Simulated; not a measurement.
# ScNb (P-6m2): relaxation of cell and ions in Python

What cell does ScNb (P-6m2) relax to? Wanted for ScNb (P-6m2): a relaxation of cell and ions.

Computed with an electronic-structure code through its Python package. Level of theory: DFT LDA, plane waves, PAW.

**1. The system**

It takes space group P-6m2 (No. 187, hexagonal). Conventional cell: a = 3.066 Å, b = 3.066 Å, c = 5.072 Å, α = 90.00°, β = 90.00°, γ = 120.00°. Sc (site symmetry -6m2) has 6 Sc at 3.07 Å and 6 Nb at 3.09 Å as nearest neighbours. Around Nb (site symmetry -6m2) lie 6 Nb at 3.07 Å and 6 Sc at 3.09 Å.

scnb.extxyz, read by the script:

```xyz
2
Lattice="3.06564436 0.0 0.0 -1.53282218 2.6549259 0.0 0.0 0.0 5.072194" Properties=species:S:1:pos:R:3 pbc="T T T"
Sc    0.00000000    0.00000000    0.00000000
Nb   -0.00000002    1.76995061    2.53609700
```

**2. The script**

vcrelax_scnb.py

```python
# -*- coding: utf-8 -*-
"""Cell relaxation of ScNb."""

import json
import warnings

import dft as az
from ase import Atoms
from ase.data import atomic_numbers
from ase.io import write
import matplotlib.pyplot as plt
import numpy as np
import spglib

def edges_and_angles(cell):
    cell = np.asarray(cell)
    a, b, c = np.linalg.norm(cell, axis=1)
    cosines = cell[1] @ cell[2] / (b * c), cell[0] @ cell[2] / (a * c), cell[0] @ cell[1] / (a * b)
    return (a, b, c, *np.degrees(np.arccos(cosines)))

warnings.simplefilter("ignore", az.DeckWarning)

xtal = az.Crystal.from_extxyz("scnb.extxyz")

# part of the cell is held
calc = (
    xtal.calculation()
    .functional("lda")
    .kpoints(9, 9, 5)
    .occupations("fermi_dirac")
    .relax(force_tolerance=0.01, fix_cell=["a", "angles"], stress_tolerance=0.05)
)
out = calc.run(threads=1, backend="cpu", events_out="scnb.ndjson")
with open("scnb.ndjson") as stream:
    events = [json.loads(line) for line in stream]
steps = [e["data"] for e in events if e["event"] == "relax_step"]
data = out.report
print("step   energy (eV)     max comp. (eV/A)   P (GPa)  SCF")
for s in steps:
    print(f"{s['step']:4d} {s['lagrangian_ev']:15.5f} {s['allowed_force_max_ev_ang']:12.4f} {s['pressure_gpa']:10.3f} {s['n_scf']:5d}")

first, last = steps[0], steps[-1]
symbols = [site.symbol for site in out.lattice.sites]
print(f"energy gained {first['lagrangian_ev'] - last['lagrangian_ev']:.4f} eV in {len(steps) - 1} steps")
for label, vectors in (("before", first["cell_ang"]), ("after", out.lattice.cell_ang)):
    print(label, "a b c (A) {:.4f} {:.4f} {:.4f}  angles {:.2f} {:.2f} {:.2f}".format(*edges_and_angles(vectors)), f" V = {abs(np.linalg.det(vectors)):.3f} A^3")
print("final stress xx yy zz (GPa, compression positive):", np.round(np.diag(data["stress_gpa"]), 3) + 0.0)

print("relaxed fractional positions")
for site in out.lattice.sites:
    print(f"  {site.symbol:2s}", " ".join(f"{v % 1:8.5f}" for v in np.round(site.position_frac, 5)))

fractions = [site.position_frac for site in out.lattice.sites]
numbers = [atomic_numbers[s] for s in symbols]
for tolerance in (1e-3, 1e-2, 1e-1):
    print(f"space group at {tolerance} A:", spglib.get_spacegroup((out.lattice.cell_ang, fractions, numbers), symprec=tolerance))

fig, (top, bottom) = plt.subplots(2, 1, sharex=True, figsize=(4.5, 4))
top.plot([s["lagrangian_ev"] - last["lagrangian_ev"] for s in steps], "o-")
top.set_ylabel("E - E(final) (eV)")
bottom.semilogy([max(s["allowed_force_max_ev_ang"], 1e-6) for s in steps], "s-")
bottom.set(xlabel="step", ylabel="largest force (eV/A)")
fig.tight_layout()
fig.savefig("relax.png", dpi=100)

relaxed = Atoms(symbols, positions=[site.position_ang for site in out.lattice.sites], cell=out.lattice.cell_ang, pbc=True)
write("relaxed.extxyz", relaxed, format="extxyz")

print("%-22s %14.5f eV" % ("F = E - TS", data["free_energy_ev"]))
print("%-22s %14.5f eV" % ("E", data["internal_energy_ev"]))
print("%-22s %14.5f eV" % ("Harris-Foulkes", data["harris_foulkes_ev"]))
print("%-22s %14.5f eV" % ("Fermi level", data["fermi_energy_ev"]))

spg_cell = (out.lattice.cell_ang, [s.position_frac for s in out.lattice.sites], [atomic_numbers[s.symbol] for s in out.lattice.sites])
# space group as spglib finds it
found = spglib.get_symmetry_dataset(spg_cell, symprec=1e-3)
print(found.international, found.number, "point group", found.pointgroup)
for site, letter, group in zip(out.lattice.sites, found.wyckoffs, found.site_symmetry_symbols):
    print(f"  {site.symbol:2s} Wyckoff {letter}  site symmetry {group}")
```

**3. The input behind the calls**

The engine receives this input:

```yaml
crystal:
  lattice:
    - [3.06564436, 0.0, 0.0]
    - [-1.53282218, 2.6549259, 0.0]
    - [0.0, 0.0, 5.072194]
  atoms:
    - { symbol: Sc, position: [0.0, 0.0, 0.0] }
    - { symbol: Nb, position: [0.33333332869271115, 0.6666666704332501, 0.5] }
kpoints:
  mp_grid:
    grid: [9, 9, 5]
hamiltonian:
  xc: lda
scf:
  occupations:
    method: fermi_dirac
relax:
  f_tol: 0.01
  cell:
    stress_tol: 0.05
    fix: [a, angles]
```

**4. Running it**

Command:

```
> python vcrelax_scnb.py
```

The log of the run:

```text
step   energy (eV)     max comp. (eV/A)   P (GPa)  SCF
   1     -6531.17105       0.0000     -7.442     6
   2     -6531.22512       0.0803      2.069     6
   3     -6531.23887       0.0525     -0.869     6
   4     -6531.24182       0.0429     -0.798     6
   5     -6531.24528       0.0258     -0.017     6
   6     -6531.24608       0.0029      0.036     6
   7     -6531.24610       0.0003      0.011     6
   8     -6531.24594       0.0003      0.009     8
energy gained 0.0749 eV in 7 steps
before a b c (A) 3.0656 3.0656 5.0722  angles 90.00 90.00 120.00  V = 41.283 A^3
after a b c (A) 3.0656 2.9035 4.9472  angles 90.00 90.00 120.00  V = 38.136 A^3
final stress xx yy zz (GPa, compression positive): [ 0.171 -0.133 -0.012]
relaxed fractional positions
  Sc  0.96433  0.95999  0.00000
  Nb  0.36900  0.70668  0.50000
space group at 0.001 A: Pm (6)
space group at 0.01 A: Pm (6)
space group at 0.1 A: Pm (6)
F = E - TS                -6531.24594 eV
E                         -6531.16082 eV
Harris-Foulkes            -6531.24594 eV
Fermi level                  14.38191 eV
Pm 6 point group m
  Sc Wyckoff a  site symmetry m
  Nb Wyckoff b  site symmetry m
```

Wall time 56 s (1 thread of Arm Neoverse V1, shared host); peak memory 0.55 GiB.

File relaxed.extxyz afterwards:

```xyz
2
Lattice="3.065267658221063 0.04805771659609603 4.5166031143043965e-126 -1.4910146256904393 2.4914797432922398 4.507114377711428e-126 7.472845674118703e-126 1.292522030328131e-125 4.947158784419107" Properties=species:S:1:pos:R:3 pbc="T T T"
Sc      -0.04967925      -0.10139569      -0.00000000
Nb       0.07742538       1.77840143       2.47357939
```

**5. The run's own record**

From the engine's report, whether the script printed it or not:

| item | value |
| --- | --- |
| SCF cycles in all | 50 |
| k-points solved | 123 |
| plane waves | 741 |
| bands | 16 |
| valence electrons | 24 |
| free energy (eV) | -6531.24594 |
| Fermi level (eV) | 14.382 |
| lowest empty less highest filled level on the mesh, by band count (eV) | -1.320 |
| pressure (GPa; positive when compressed) | 0.01 |

**6. How the relaxation went**

The steps of the relaxation:

```csv
step,E - E(step 1) (eV/cell),largest force component (eV/Å),pressure (GPa),volume (Å³)
1,0.0000,0.0000,-7.44,41.28
2,-0.0541,0.0803,2.07,37.66
3,-0.0678,0.0525,-0.87,38.60
4,-0.0708,0.0429,-0.80,38.54
5,-0.0742,0.0258,-0.02,38.09
6,-0.0750,0.0029,0.04,38.12
7,-0.0751,0.0003,0.01,38.14
8,-0.0749,0.0003,0.01,38.14
```

Step 1 is the start. Step 8 repeats the geometry before it on a plane-wave basis chosen anew for that cell, so its energy need not be comparable with the rows above.

|  | before | after | change |
| --- | --- | --- | --- |
| a (Å) | 3.066 | 3.066 | 0.0 % |
| b (Å) | 3.066 | 2.904 | -5.3 % |
| c (Å) | 5.072 | 4.947 | -2.5 % |
| volume (Å³/atom) | 20.64 | 19.07 | -7.6 % |
| shortest distance (Å) | 3.066 | 2.904 | -5.3 % |
| space group (0.01 Å) | P-6m2 | Pm | changed |

**7. Summary of results**

| quantity | value |
| --- | --- |
| free energy | -6531.2459 eV (-3265.6230 eV/atom) |
| moves of the relaxation | 6 |
| energy gained (ahead of the last change of basis) | 37.5 meV/atom |
| last largest force component | 0.0003 eV/Å |
| relaxed conventional cell | a = 2.904 Å, b = 4.947 Å, c = 2.988 Å, α = 90.00°, β = 117.31°, γ = 90.00° |
| space group at the end | Pm |

The volume shrank by 7.6 % over 6 moves, and within 0.02 Å the space group became Pm. Held cell parameters can themselves lower the symmetry. Notes:
- Spin is left out of this run.
- Part of the cell is held or a pressure is applied, so the end point needn't be the zero-pressure lattice.
- The mesh is modest for a metal, so energies can be off by several to tens of meV an atom and pressures by half a GPa or more; differences at equal mesh fare better.
- Only differences from the Fermi energy are physical; the zero of the scale is a convention.
- Energies along a relaxation are free energies. Rows at an unchanged volume are solved on a plane-wave basis chosen afresh for that cell, so the energy jumps there and such rows are no steps of the walk.
- The cell relaxed to the group Pm; tensors and edges are in the axes of the typed cell.
- The structure comes from a database of computed cells and needn't be a stable or known phase.
